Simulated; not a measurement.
# CH₄BNOSi: inputs that go wrong

3 inputs were typed for CH₄BNOSi. Each is run as it stands; the log then has to tell whether the result can be used.

Program: an electronic-structure code, Gaussian basis. Level of theory: the settings change from run to run. These are calculated values, not measurements.

### Step 1. The relaxed structure

The geometry comes from an earlier relaxation with PBE0-D4 in a triple-zeta def2 set; it is a stationary point, not always the lowest conformer.

SMILES `OB1C=N[SiH2]1`, 9 atoms, charge 0, spin multiplicity 1.

Atoms are counted from 1 here; the program's logs count them from 0.

Bond lengths: O1–B2 1.339 Å, O1–H6 0.961 Å, B2–C3 1.582 Å, B2–Si5 2.026 Å, C3–N4 1.294 Å, C3–H7 1.098 Å, N4–Si5 1.807 Å, Si5–H8 1.490 Å, Si5–H9 1.490 Å. Angles: B2–O1–H6 114.1°, O1–B2–C3 130.0°, O1–B2–Si5 149.3°, C3–B2–Si5 80.7°, B2–C3–N4 107.2°, B2–C3–H7 132.8°, N4–C3–H7 120.0°, C3–N4–Si5 97.8°, B2–Si5–N4 74.3°, B2–Si5–H8 122.4°, B2–Si5–H9 122.5°, N4–Si5–H8 112.7°, N4–Si5–H9 112.8°, H8–Si5–H9 107.3°.

### Step 2. Input 1

Contents of in.yaml:

```yaml
crystal:
  periodic: [false, false, false]
  atoms:
    - {symbol: O, position_ang: [-0.192871, 1.727248, -1.191851]}
    - {symbol: B, position_ang: [-0.018582, 0.852293, -0.329062]}
    - {symbol: C, position_ang: [0.891351, -0.382692, -0.657566]}
    - {symbol: N, position_ang: [0.908343, -1.165276, -0.003438]}
    - {symbol: Si, position_ang: [-0.426305, -0.487951, 1.022458]}
    - {symbol: H, position_ang: [-1.005402, 2.195197, -0.692883]}
    - {symbol: H, position_ang: [1.873872, -0.425994, -1.682941]}
    - {symbol: H, position_ang: [-0.032856, -0.417582, 2.541503]}
    - {symbol: H, position_ang: [-1.829715, -1.654835, 1.014588]}
basis:
  gaussian: {orbitals: def2-mTZVP, point_charges: [{charge: 2.00, position_ang: [5.611, 0.411, 0.065]}]}
total_charge: 1
magnetization: {spin_polarized: true, initial_magnetization: 1}
hamiltonian: {xc: {name: B97M-V}}
accuracy: high
relax: {f_tol: 0.0001, max_steps: 1}
output: {forces: true}
```

Command:

```console
> dft run in.yaml --threads 2 --pin off --events-out ev --progress --plain --max-ram 4352MiB
```

What it wrote:

```text
Functional definition: B97M-V
  name "B97M-V"
  cite "Mardirossian & Head-Gordon, J. Chem. Phys. 142, 074111 (2015) doi:10.1063/1.4907719"
  cite "Becke, J. Chem. Phys. 107, 8554 (1997) doi:10.1063/1.475007"
  cite "Vydrov & Van Voorhis, J. Chem. Phys. 133, 244103 (2010) doi:10.1063/1.3521275"
  # Of w^i u^j: cxij and so on, Table III.
  parameter cx00 = 1.000
  parameter cx01 = 1.308
  parameter cx02 = 1.901
  parameter cx10 = 0.416
  parameter cx11 = 3.070
  parameter css00 = 1.000
  parameter css02 = -1.855
  parameter css10 = -5.668
  parameter css32 = -20.497
  parameter css42 = -20.364
  parameter cos00 = 1.000
  parameter cos01 = 1.573
  parameter cos03 = -6.298
  parameter cos10 = 2.535
  parameter cos32 = -6.427
  parameter b = 6.0
  parameter c = 0.01
  gx(w, u) = cx00 + cx01*u + cx02*u^2 + (cx10 + cx11*u)*w
  gss(w, u) = css00 + css02*u^2 + css10*w + (css32*w^3 + css42*w^4)*u^2
  gos(w, u) = cos00 + cos01*u + cos03*u^3 + cos10*w + cos32*w^3*u^2
  exchange = spin_sum(e_x_unif_s*gx(b97_w, b97_u_x))
  correlation = spin_sum(e_c_pw_mod_same_spin*gss(b97_w, b97_u_same))
      + integral(e_c_pw_mod_opposite_spin*gos(b97_w_opposite, b97_u_opposite)) + vv10(b, c)
2526 factors; integrals over basis functions are off by at most 2.2e-9 eV
mean field evaluation 1: about -13120.2332 eV, gradient 9.3e1 eV
mean field evaluation 2: about -12666.9856 eV, gradient 2.5e2 eV
mean field evaluation 4: about -13169.4095 eV, gradient 2.7e1 eV
mean field evaluation 8: about -13173.0631 eV, gradient 6.6e-1 eV
mean field evaluation 16: about -13173.0650 eV, gradient 1.2e-3 eV
mean field evaluation 32: about -13173.0650 eV, gradient 3.8e-8 eV
mean field -13173.06503705 eV, -484.1012110872 hartree, gradient 3.8e-8 eV, S^2 0.756207; 1 other end points of the search recorded, 0 dependent functions left out
the calculation of the forces begins
reference -13173.06504411 eV, -484.1012113469 hartree; 22, 21 occupied and 93, 94 virtual orbitals, 2526 factors
relax step   1: F+E_penalty+E_count = -13173.06503705 eV  Δ(F+E_penalty+E_count) = +0.000e0 eV  max|allowed force component| = 2.604e1 eV/Å  Δτ_max = 0.0000 Å  (56 SCF iters, accepted)
Error: geometry relaxation did not converge after 1 steps: max|allowed force component| = 2.60e1 eV/Å (threshold 1.0e-4). Raise `relax.max_steps` over both its present limit and 1, loosen `relax.f_tol`, or start from a geometry closer to equilibrium. Where this run's directory can be resumed (`checkpoint.write`), a resume goes on for up to `relax.max_steps` more
```

Run time: 76 s. Hardware: 2 threads of Arm Neoverse V1, shared host; peak memory 1 GiB.

**Diagnosis.** The run did not converge. The relaxation is allowed too few steps for its threshold. The start was also shaken off the relaxed geometry, so there is far to go. It also asks for charge 1 and multiplicity 2, another species or state than the molecule above. Fix: raise relax.max_steps, and remove the point charge, and set charge and spin to those of the species named.

### Step 3. Input 2

Contents of in.yaml:

```yaml
crystal:
  periodic: [false, false, false]
  atoms:
    - {symbol: O, position_ang: [-0.310790, 1.821900, -1.087691]}
    - {symbol: B, position_ang: [-0.050806, 0.664159, -0.467558]}
    - {symbol: C, position_ang: [0.994928, -0.468653, -0.823189]}
    - {symbol: N, position_ang: [0.873297, -1.396192, 0.070446]}
    - {symbol: Si, position_ang: [-0.439300, -0.627130, 1.045165]}
    - {symbol: H, position_ang: [-1.001703, 2.344498, -0.671339]}
    - {symbol: H, position_ang: [1.731677, -0.576492, -1.630169]}
    - {symbol: H, position_ang: [-0.029047, -0.356720, 2.452059]}
    - {symbol: H, position_ang: [-1.679656, -1.451670, 1.095277]}
basis:
  gaussian: {orbitals: cc-pVTZ-rifit}
total_charge: 1
magnetization: {spin_polarized: true, initial_magnetization: 1}
hamiltonian: {xc: {name: r2SCANh}}
accuracy: high
scf: {lower_state_search: off}
output: {forces: true}
```

Same command.

What it wrote:

```text
Functional definition: r2SCANh
  name "r2SCANh"
  cite "Bursch, Neugebauer, Ehlert & Grimme, J. Chem. Phys. 156, 134105 (2022) doi:10.1063/5.0086040"
  cite "Furness, Kaplan, Ning, Perdew & Sun, J. Phys. Chem. Lett. 11, 8208 (2020) doi:10.1021/acs.jpclett.0c02405"
  cite "Furness, Kaplan, Ning, Perdew & Sun, J. Phys. Chem. Lett. 11, 9248 (2020) doi:10.1021/acs.jpclett.0c03077"
  parent r2scan
  parameter a = 0.1
  parameter k0 = 0.174
  parameter k1 = 0.065
  parameter a1 = 4.9479
  exchange = (1 - a)*r2scan_x(k0 = k0, k1 = k1, a1 = a1) + a*exact_x
  correlation = r2scan_c
these checks for a lower state are left out or cut short: stability, starts, cluster_reference, orbital_swaps, neighbouring_geometries, increment
Error: with its integrals the run needs 14.70 GiB of memory, and 4.25 GiB are given
refused for memory
```

It took 1.7 s on 2 threads of Arm Neoverse V1, shared host.

What is wrong: The program refused the input. The set cc-pVTZ-rifit is made for fitting, not for orbitals. It also asks for charge 1 and multiplicity 2, another species or state than the molecule above. The message speaks of memory, but more memory would only let a meaningless calculation run. Cure: name an orbital basis such as cc-pVTZ, and keep the fitting set for the fitting key, and set charge and spin to those of the species named.

### Step 4. Input 3

Contents of in.yaml:

```yaml
crystal:
  periodic: [true, true, true]
  atoms:
    - {symbol: O, position_ang: [-0.209127, 1.735388, -1.143617]}
    - {symbol: B, position_ang: [0.161390, 0.618742, -0.601747]}
    - {symbol: C, position_ang: [0.933124, -0.500549, -0.773666]}
    - {symbol: N, position_ang: [0.814186, -1.405856, 0.131759]}
    - {symbol: Si, position_ang: [-0.368370, -0.781139, 0.988896]}
    - {symbol: H, position_ang: [-1.048862, 2.387943, -0.661881]}
    - {symbol: H, position_ang: [1.773682, -0.468914, -1.608636]}
    - {symbol: H, position_ang: [-0.014975, -0.483285, 2.270934]}
    - {symbol: H, position_ang: [-1.706004, -1.473656, 1.172822]}
basis:
  gaussian: {orbitals: cc-pVTZ, fitting: {mean_field: cc-pVTZ-jkfit}, point_charges: [{charge: -1.00, position_ang: [5.977, -0.230, 0.859]}]}
hamiltonian: {xc: {name: wB97M-V}}
scf: {lower_state_search: full}
```

The command is unchanged.

What it wrote:

```text
Error: YAML parse error: error: line 2 column 3: crystal: missing field `lattice` (a structure is typed as `lattice` and `atoms`, a molecule's as `atoms` in Å alone, or read from a run's directory, `checkpoint`)
 --> <input>:2:3
  |
1 | crystal:
2 |   periodic: [true, true, true]
  |   ^ crystal: missing field `lattice` (a structure is typed as `lattice` and `atoms`, a molecule's as `atoms` in Å alone, or read from a run's directory, `checkpoint`)
3 |   atoms:
4 |     - {symbol: O, position_ang: [-0.209127, 1.735388, -1.143617]}
  |
```

It took 0.05 s on 2 threads of Arm Neoverse V1, shared host.

Diagnosis: The program refused the input. The molecule is marked periodic without a cell. Its coordinates are also moved off the relaxed structure. To mend it, set periodic to false, or give a lattice, and remove the point charge.

### Step 5. How the tries ended

```
input                  level          ended                                                        cause    time
    1      B97M-V/def2-mTZVP  not converged    the relaxation is allowed too few steps for its threshold    76 s
    2  r2SCANh/cc-pVTZ-rifit        refused  the set cc-pVTZ-rifit is made for fitting, not for orbitals   1.7 s
    3        wB97M-V/cc-pVTZ        refused               the molecule is marked periodic without a cell  0.05 s
```

In words: 1 not converged, 2 refused. A refusal costs next to no computing time.
